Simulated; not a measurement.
Working through a comparison of functionals at one structure of BaTiO3, space group R3m

Program: an electronic-structure code through its Python package.

Typed at the interpreter:
```pycon
>>> import dft as az
>>> lattice = az.Lattice.of(
...     (2.827367, 1.632381, 2.318393),
...     (-2.827367, 1.632381, 2.318393),
...     (0.0, -3.264762, 2.318393),
... )
>>> sites = [
...     ("Ba", (0.0, 0.0, 0.0)),
...     ("Ti", (0.4845, 0.4845, 0.4845)),
...     ("O", (0.5086, 0.5086, 0.0175)),
...     ("O", (0.0175, 0.5086, 0.5086)),
...     ("O", (0.5086, 0.0175, 0.5086)),
... ]
>>> cell = az.Crystal(lattice=lattice)
>>> for symbol, position in sites:
...     cell = cell.atom(symbol, position)
...
>>> len(cell.resolved().sites)
5
>>> calc = cell.calculation().kpoints(mesh=(6, 6, 6)).occupations(az.OccupationsMethod.FERMI_DIRAC).stress()
>>> rows = []
>>> for value in ["lda", "pbesol", "blyp"]:
...     rep = calc.functional(value).run(threads=1).report
...     rows.append((value, rep["free_energy_ev"] / len(rep["lattice"]["sites"]), rep["n_iterations"], sum(rep["stress_gpa"][i][i] for i in range(3)) / 3, rep["n_kpoints"]))
...
DeckWarning: basis.ecutwfc = 420 eV, auto-derived from the records' recommended cutoffs: set by Ba (normal level)
>>> print("  functional   F/atom (eV)    iterations       P (GPa)      k-points")
  functional   F/atom (eV)    iterations       P (GPa)      k-points
>>> for row in rows:
...     print(f"{str(row[0]):>12s}  {row[1]:12.5f}  {row[2]:12d}  {row[3]:12.3f}  {row[4]:12d}")
...
         lda   -1980.88986             6        -6.062            32
      pbesol   -2005.49575             6        -1.248            32
        blyp   -2038.14762             6        10.569            32
```

From lowest to highest: LDA (-6.1 GPa), PBEsol (-1.2 GPa) and BLYP (10.6 GPa). At a fixed cell a lower pressure usually means a smaller equilibrium volume, so LDA prefers the smallest cell and BLYP the largest.

Notes:
- No spin polarisation was allowed.
- Pressure is positive in compression.
- The structure is a deposited one; some such entries were measured under pressure or heat, so a shift against it needn't be the functional's error alone.
- Warnings are shown shortened and without file and line.
- Total energies of different functionals can't be compared; pressures, moments and gaps at this one structure can.
- Finished in 19 s on 1 thread of Arm Neoverse V1, on a shared host, peak memory 0.44 GiB.
